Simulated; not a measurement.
# C2H9GaOSi: single points with varied inputs

How do the results and run time of C2H9GaOSi respond when the settings are drawn wide?

Method: the settings change from run to run; program: unnamed code, Gaussian basis.

### Step 1. The geometry

An earlier PBE0-D4 in a triple-zeta def2 set relaxation fixed the geometry.

SMILES `[CH3][Ga]([CH3])[O][SiH3]`, 14 atoms, charge 0, spin multiplicity 1.

Atoms are counted from 1 here; the program's logs count them from 0.

Bond lengths: C1–Ga2 1.959 Å, C1–H6 1.091 Å, C1–H7 1.093 Å, C1–H8 1.093 Å, Ga2–C3 1.954 Å, Ga2–O4 1.804 Å, C3–H9 1.092 Å, C3–H10 1.093 Å, C3–H11 1.090 Å, O4–Si5 1.622 Å, Si5–H12 1.490 Å, Si5–H13 1.495 Å, Si5–H14 1.489 Å. Angles: Ga2–C1–H6 112.2°, Ga2–C1–H7 109.9°, Ga2–C1–H8 109.8°, H6–C1–H7 108.8°, H6–C1–H8 108.8°, H7–C1–H8 107.2°, C1–Ga2–C3 133.3°, C1–Ga2–O4 114.8°, C3–Ga2–O4 112.0°, Ga2–C3–H9 109.7°, Ga2–C3–H10 109.4°, Ga2–C3–H11 112.6°, H9–C3–H10 107.3°, H9–C3–H11 109.2°, H10–C3–H11 108.5°, Ga2–O4–Si5 139.8°, O4–Si5–H12 110.5°, O4–Si5–H13 111.9° and more.

### Step 2. HSE06/def2-SVP

This run has atoms shaken by 0.03 Å.

The input, in.yaml:

```yaml
crystal:
  periodic: [false, false, false]
  atoms:
    - {symbol: C, position_ang: [-1.080853, 1.608195, 0.591457]}
    - {symbol: Ga, position_ang: [0.263452, 0.148338, 0.599890]}
    - {symbol: C, position_ang: [1.511715, -0.481465, 1.995798]}
    - {symbol: O, position_ang: [0.292319, -0.916251, -0.858533]}
    - {symbol: Si, position_ang: [-0.494723, -0.992540, -2.325429]}
    - {symbol: H, position_ang: [-1.061955, 2.207179, 1.525827]}
    - {symbol: H, position_ang: [-0.855867, 2.267801, -0.256605]}
    - {symbol: H, position_ang: [-2.059570, 1.161020, 0.480847]}
    - {symbol: H, position_ang: [2.454787, -0.625509, 1.498761]}
    - {symbol: H, position_ang: [1.206967, -1.461761, 2.337778]}
    - {symbol: H, position_ang: [1.674156, 0.171260, 2.813669]}
    - {symbol: H, position_ang: [-1.140977, -2.321574, -2.486354]}
    - {symbol: H, position_ang: [-1.470867, 0.095174, -2.506769]}
    - {symbol: H, position_ang: [0.615844, -0.872419, -3.441185]}
basis:
  gaussian: {orbitals: def2-SVP}
hamiltonian: {xc: {name: HSE06}}
```

The run is started by

```bash
dft run in.yaml --threads 2 --pin off --events-out ev --progress --plain --max-ram 22528MiB --backend cpu
```

Log:

```text
Functional definition: HSE06
  name "HSE06"
  cite "Heyd, Scuseria & Ernzerhof, J. Chem. Phys. 118, 8207 (2003) doi:10.1063/1.1564060"
  cite "Krukau, Vydrov, Izmaylov & Scuseria, J. Chem. Phys. 125, 224106 (2006) doi:10.1063/1.2404663"
  cite "Heyd & Scuseria, J. Chem. Phys. 120, 7274 (2004) doi:10.1063/1.1668634"
  cite "Ernzerhof & Perdew, J. Chem. Phys. 109, 3313 (1998) doi:10.1063/1.476928"
  cite "Perdew, Burke & Ernzerhof, Phys. Rev. Lett. 77, 3865 (1996) doi:10.1103/PhysRevLett.77.3865"
  parent pbe
  parameter a = 0.25
  parameter omega = 0.11/bohr
  # The whole range is PBE's own exchange, as in plane waves. The composition of these papers is wPBEh.
  exchange = pbe_x - a*pbe_x_sr(omega) + a*exact_x_sr(omega)
  correlation = pbe_c
1369 factors; integrals over basis functions are off by at most 1.2e-3 eV
123 factors; integrals over basis functions are off by at most 5.7e-7 eV
mean field evaluation 1: about -64483.5258 eV, gradient 8.1e1 eV
mean field evaluation 2: about -64461.0729 eV, gradient 1.3e2 eV
mean field evaluation 4: about -64497.1474 eV, gradient 4.7e0 eV
mean field evaluation 8: about -64497.3021 eV, gradient 5.4e-1 eV
mean field evaluation 16: about -64497.3031 eV, gradient 6.2e-5 eV
mean field -64497.30307134 eV, -2370.2321700295 hartree, gradient 1.5e-5 eV, S^2 0.000000; 0 other end points of the search recorded, 0 dependent functions left out
reference -64497.30311868 eV, -2370.2321717692 hartree; 37, 37 occupied and 100, 100 virtual orbitals, 1369 factors
Total energy: -64497.30311868 eV, -2370.2321717692 hartree
```

It took 3.1 s on 2 threads of AMD EPYC 7R13, shared host.

### Step 3. B3LYP/def2-TZVP

The input, in.yaml:

```yaml
crystal:
  periodic: [false, false, false]
  atoms:
    - {symbol: C, position_ang: [-1.053684, 1.593906, 0.577468]}
    - {symbol: Ga, position_ang: [0.245331, 0.128751, 0.629376]}
    - {symbol: C, position_ang: [1.511480, -0.490827, 1.982343]}
    - {symbol: O, position_ang: [0.303156, -0.883317, -0.862436]}
    - {symbol: Si, position_ang: [-0.411122, -0.992068, -2.314884]}
    - {symbol: H, position_ang: [-1.044557, 2.185989, 1.493247]}
    - {symbol: H, position_ang: [-0.839241, 2.250869, -0.268886]}
    - {symbol: H, position_ang: [-2.059332, 1.193086, 0.428303]}
    - {symbol: H, position_ang: [2.488350, -0.655372, 1.523376]}
    - {symbol: H, position_ang: [1.174016, -1.450131, 2.383178]}
    - {symbol: H, position_ang: [1.617192, 0.211909, 2.809314]}
    - {symbol: H, position_ang: [-1.113410, -2.298248, -2.455738]}
    - {symbol: H, position_ang: [-1.419176, 0.091739, -2.522101]}
    - {symbol: H, position_ang: [0.600997, -0.886285, -3.402541]}
basis:
  gaussian: {orbitals: def2-TZVP}
hamiltonian: {xc: {name: B3LYP}}
```

The command is unchanged.

Log (excerpt; [...] marks lines left out):

```text
Functional definition: B3LYP
  name "B3LYP"
  cite "Stephens, Devlin, Chabalowski & Frisch, J. Phys. Chem. 98, 11623 (1994) doi:10.1021/j100096a001"
  cite "Becke, Phys. Rev. A 38, 3098 (1988) doi:10.1103/PhysRevA.38.3098"
  cite "Lee, Yang & Parr, Phys. Rev. B 37, 785 (1988) doi:10.1103/PhysRevB.37.785"
  cite "Vosko, Wilk & Nusair, Can. J. Phys. 58, 1200 (1980) doi:10.1139/p80-159"
[...]
1571 factors; their error is unknown
[...]
mean field -64529.98849240 eV, -2371.4333370986 hartree, gradient 5.7e-5 eV, S^2 0.000000; 0 other end points of the search recorded, 0 dependent functions left out
reference -64529.98882256 eV, -2371.4333492317 hartree; 37, 37 occupied and 195, 195 virtual orbitals, 1571 factors
Total energy: -64529.98882256 eV, -2371.4333492317 hartree
```

It took 5.5 s on 2 threads of AMD EPYC 7R13, shared host.

### Step 4. r2SCAN50/def2-TZVP

This run has unrestricted orbitals, coordinates scaled by 1.25, D3(BJ) with three-body dispersion.

The input, in.yaml:

```yaml
crystal:
  periodic: [false, false, false]
  atoms:
    - {symbol: C, position_ang: [-1.317105, 1.992383, 0.721835]}
    - {symbol: Ga, position_ang: [0.306664, 0.160939, 0.786720]}
    - {symbol: C, position_ang: [1.889350, -0.613534, 2.477929]}
    - {symbol: O, position_ang: [0.378945, -1.104147, -1.078045]}
    - {symbol: Si, position_ang: [-0.513902, -1.240085, -2.893605]}
    - {symbol: H, position_ang: [-1.305697, 2.732486, 1.866558]}
    - {symbol: H, position_ang: [-1.049051, 2.813586, -0.336107]}
    - {symbol: H, position_ang: [-2.574165, 1.491357, 0.535379]}
    - {symbol: H, position_ang: [3.110438, -0.819215, 1.904221]}
    - {symbol: H, position_ang: [1.467520, -1.812664, 2.978972]}
    - {symbol: H, position_ang: [2.021490, 0.264886, 3.511642]}
    - {symbol: H, position_ang: [-1.391762, -2.872810, -3.069672]}
    - {symbol: H, position_ang: [-1.773970, 0.114673, -3.152626]}
    - {symbol: H, position_ang: [0.751246, -1.107856, -4.253176]}
basis:
  gaussian: {orbitals: def2-TZVP}
magnetization: {spin_polarized: true, initial_magnetization: 0}
hamiltonian: {xc: {name: r2SCAN50}, dispersion: d3bjatm}
```

The command is unchanged.

Log (excerpt; [...] marks lines left out):

```text
Functional definition: r2SCAN50
  name "r2SCAN50"
  cite "Bursch, Neugebauer, Ehlert & Grimme, J. Chem. Phys. 156, 134105 (2022) doi:10.1063/5.0086040"
  cite "Furness, Kaplan, Ning, Perdew & Sun, J. Phys. Chem. Lett. 11, 8208 (2020) doi:10.1021/acs.jpclett.0c02405"
  cite "Furness, Kaplan, Ning, Perdew & Sun, J. Phys. Chem. Lett. 11, 9248 (2020) doi:10.1021/acs.jpclett.0c03077"
  parent r2scan
[...]
1746 factors; their error is unknown
[...]
mean field -64508.41237005 eV, -2370.6404292270 hartree, gradient 1.4e-5 eV, S^2 0.000000; 1 other end points of the search recorded, 0 dependent functions left out
reference -64508.41238305 eV, -2370.6404297047 hartree; 37, 37 occupied and 195, 195 virtual orbitals, 1746 factors
Total energy: -64508.52965689 eV, -2370.6447394389 hartree
```

It took 48 s on 2 threads of AMD EPYC 7R13, shared host; peak memory 1.5 GiB.

⟨S²⟩ 0.000.

### Step 5. MP2/6-31G*

Set apart from the defaults: atoms shaken by 0.15 Å, a point charge of 0.50 e beside it, the search for lower states set to light.

The input, in.yaml:

```yaml
crystal:
  periodic: [false, false, false]
  atoms:
    - {symbol: C, position_ang: [-1.121738, 1.520970, 0.537119]}
    - {symbol: Ga, position_ang: [0.103214, 0.206824, 0.679800]}
    - {symbol: C, position_ang: [1.210506, -0.391869, 1.856599]}
    - {symbol: O, position_ang: [0.423722, -1.040919, -0.596981]}
    - {symbol: Si, position_ang: [-0.462226, -0.966263, -2.354889]}
    - {symbol: H, position_ang: [-1.364123, 2.204846, 1.781553]}
    - {symbol: H, position_ang: [-0.881665, 2.576614, -0.378522]}
    - {symbol: H, position_ang: [-1.842116, 0.874902, 0.300181]}
    - {symbol: H, position_ang: [2.428334, -0.810363, 1.666569]}
    - {symbol: H, position_ang: [1.248222, -1.520531, 2.175483]}
    - {symbol: H, position_ang: [1.555044, -0.072935, 2.834535]}
    - {symbol: H, position_ang: [-1.369381, -2.545594, -2.435491]}
    - {symbol: H, position_ang: [-1.032894, 0.199743, -2.614514]}
    - {symbol: H, position_ang: [0.556910, -0.969839, -3.562844]}
basis:
  gaussian: {orbitals: "6-31G*", point_charges: [{charge: 0.50, position_ang: [7.196, -0.125, 0.164]}]}
hamiltonian: {xc: {name: HF}}
correlation: {method: mp2}
scf: {lower_state_search: light}
```

Launched as before.

Log:

```text
Functional definition: HF
  name "HF"
  cite "Fock, Z. Phys. 61, 126 (1930) doi:10.1007/BF01340294"
  parent pbe
  exchange = exact_x
  correlation = 0
1174 factors; integrals over basis functions are off by at most 7.5e-4 eV
mean field evaluation 1: about -64416.3491 eV, gradient 4.9e1 eV
mean field evaluation 2: about -64416.4226 eV, gradient 4.9e1 eV
mean field evaluation 4: about -64422.1605 eV, gradient 5.5e0 eV
mean field evaluation 8: about -64422.2667 eV, gradient 3.3e-1 eV
mean field -64422.26746886 eV, -2367.4746624995 hartree, gradient 3.4e-6 eV, S^2 0.000000; 0 other end points of the search recorded, 0 dependent functions left out
17 core orbitals not correlated: weight in the atoms' cores, before any rotation towards them, 1.000 or more for the frozen orbitals, at most 0.000 for the correlated occupied ones
reference -64422.26746886 eV, -2367.4746624995 hartree; 20, 20 occupied and 80, 80 virtual orbitals, 1174 factors
second order -22.09267316 eV of doubles, -0.00000000 eV of singles
Total energy: -64444.36014203 eV, -2368.2865532634 hartree
```

It took 2.2 s on 2 threads of AMD EPYC 7R13, shared host.

### Step 6. HSE06/def2-SVP

Options: charge +1, multiplicity 2, atoms shaken by 0.08 Å, D4 dispersion.

The input, in.yaml:

```yaml
crystal:
  periodic: [false, false, false]
  atoms:
    - {symbol: C, position_ang: [-0.968664, 1.704678, 0.469769]}
    - {symbol: Ga, position_ang: [0.310605, 0.026996, 0.643554]}
    - {symbol: C, position_ang: [1.390359, -0.497483, 1.961325]}
    - {symbol: O, position_ang: [0.379959, -0.800906, -0.873516]}
    - {symbol: Si, position_ang: [-0.386419, -1.092885, -2.363313]}
    - {symbol: H, position_ang: [-0.972905, 2.131641, 1.452390]}
    - {symbol: H, position_ang: [-0.738373, 2.231664, -0.318325]}
    - {symbol: H, position_ang: [-2.089466, 1.240073, 0.382478]}
    - {symbol: H, position_ang: [2.575030, -0.630124, 1.530573]}
    - {symbol: H, position_ang: [1.120783, -1.230009, 2.441990]}
    - {symbol: H, position_ang: [1.625754, 0.362942, 2.819517]}
    - {symbol: H, position_ang: [-1.092337, -2.473542, -2.440253]}
    - {symbol: H, position_ang: [-1.417678, -0.141060, -2.477877]}
    - {symbol: H, position_ang: [0.605200, -0.827685, -3.449606]}
basis:
  gaussian: {orbitals: def2-SVP}
total_charge: 1
magnetization: {spin_polarized: true, initial_magnetization: 1}
hamiltonian: {xc: {name: HSE06}, dispersion: d4}
output: {forces: true}
```

The command is unchanged.

Log:

```text
Functional definition: HSE06
  name "HSE06"
  cite "Heyd, Scuseria & Ernzerhof, J. Chem. Phys. 118, 8207 (2003) doi:10.1063/1.1564060"
  cite "Krukau, Vydrov, Izmaylov & Scuseria, J. Chem. Phys. 125, 224106 (2006) doi:10.1063/1.2404663"
  cite "Heyd & Scuseria, J. Chem. Phys. 120, 7274 (2004) doi:10.1063/1.1668634"
  cite "Ernzerhof & Perdew, J. Chem. Phys. 109, 3313 (1998) doi:10.1063/1.476928"
  cite "Perdew, Burke & Ernzerhof, Phys. Rev. Lett. 77, 3865 (1996) doi:10.1103/PhysRevLett.77.3865"
  parent pbe
  parameter a = 0.25
  parameter omega = 0.11/bohr
  # The whole range is PBE's own exchange, as in plane waves. The composition of these papers is wPBEh.
  exchange = pbe_x - a*pbe_x_sr(omega) + a*exact_x_sr(omega)
  correlation = pbe_c
1367 factors; integrals over basis functions are off by at most 1.5e-3 eV
125 factors; integrals over basis functions are off by at most 4.6e-7 eV
mean field evaluation 1: about -64458.3698 eV, gradient 7.5e1 eV
mean field evaluation 2: about -64343.9488 eV, gradient 1.6e2 eV
mean field evaluation 4: about -64482.9643 eV, gradient 2.4e1 eV
mean field evaluation 8: about -64485.5898 eV, gradient 1.3e0 eV
mean field evaluation 16: about -64485.7108 eV, gradient 8.7e-3 eV
mean field evaluation 32: about -64485.4889 eV, gradient 1.7e0 eV
mean field -64485.71083687 eV, -2369.8061632701 hartree, gradient 3.3e-5 eV, S^2 0.759925; 4 other end points of the search recorded, 0 dependent functions left out
the calculation of the forces begins
reference -64485.71088237 eV, -2369.8061649425 hartree; 37, 36 occupied and 100, 101 virtual orbitals, 1367 factors
Total energy: -64485.92397178 eV, -2369.8139958336 hartree
Atom 0 at    -0.968664     1.704678     0.469769 Å, force    -4.980466    -4.992190     4.196781 eV/Å
Atom 1 at     0.310605     0.026996     0.643554 Å, force    -1.551242     1.356675    -1.549054 eV/Å
Atom 2 at     1.390359    -0.497483     1.961325 Å, force     9.320782    10.161842    -1.114778 eV/Å
Atom 3 at     0.379959    -0.800906    -0.873516 Å, force    -0.723129    -0.289360    -1.258030 eV/Å
Atom 4 at    -0.386419    -1.092885    -2.363313 Å, force     0.983981    -1.925108    -0.618233 eV/Å
Atom 5 at    -0.972905     2.131641     1.452390 Å, force     0.726289     0.677665     0.812992 eV/Å
Atom 6 at    -0.738373     2.231664    -0.318325 Å, force     1.820462     3.289041    -4.791354 eV/Å
Atom 7 at    -2.089466     1.240073     0.382478 Å, force     2.704151     0.622018    -0.171517 eV/Å
Atom 8 at     2.575030    -0.630124     1.530573 Å, force    -3.435475     0.050793     0.770835 eV/Å
Atom 9 at     1.120783    -1.230009     2.441990 Å, force    -3.182795    -8.963031     5.393145 eV/Å
Atom 10 at     1.625754     0.362942     2.819517 Å, force    -0.940361    -1.971830    -2.201009 eV/Å
Atom 11 at    -1.092337    -2.473542    -2.440253 Å, force     0.712992     0.789313     0.275951 eV/Å
Atom 12 at    -1.417678    -0.141060    -2.477877 Å, force    -1.418495     1.417734     0.046887 eV/Å
Atom 13 at     0.605200    -0.827685    -3.449606 Å, force    -0.036692    -0.223562     0.207385 eV/Å
Dipole moment:    -0.213723     0.398920     0.382750 e Å
```

It took 12 s on 2 threads of AMD EPYC 7R13, shared host.

Largest force 13.834 eV/Å, ⟨S²⟩ 0.760.

(Continued in part 2 of 2.)
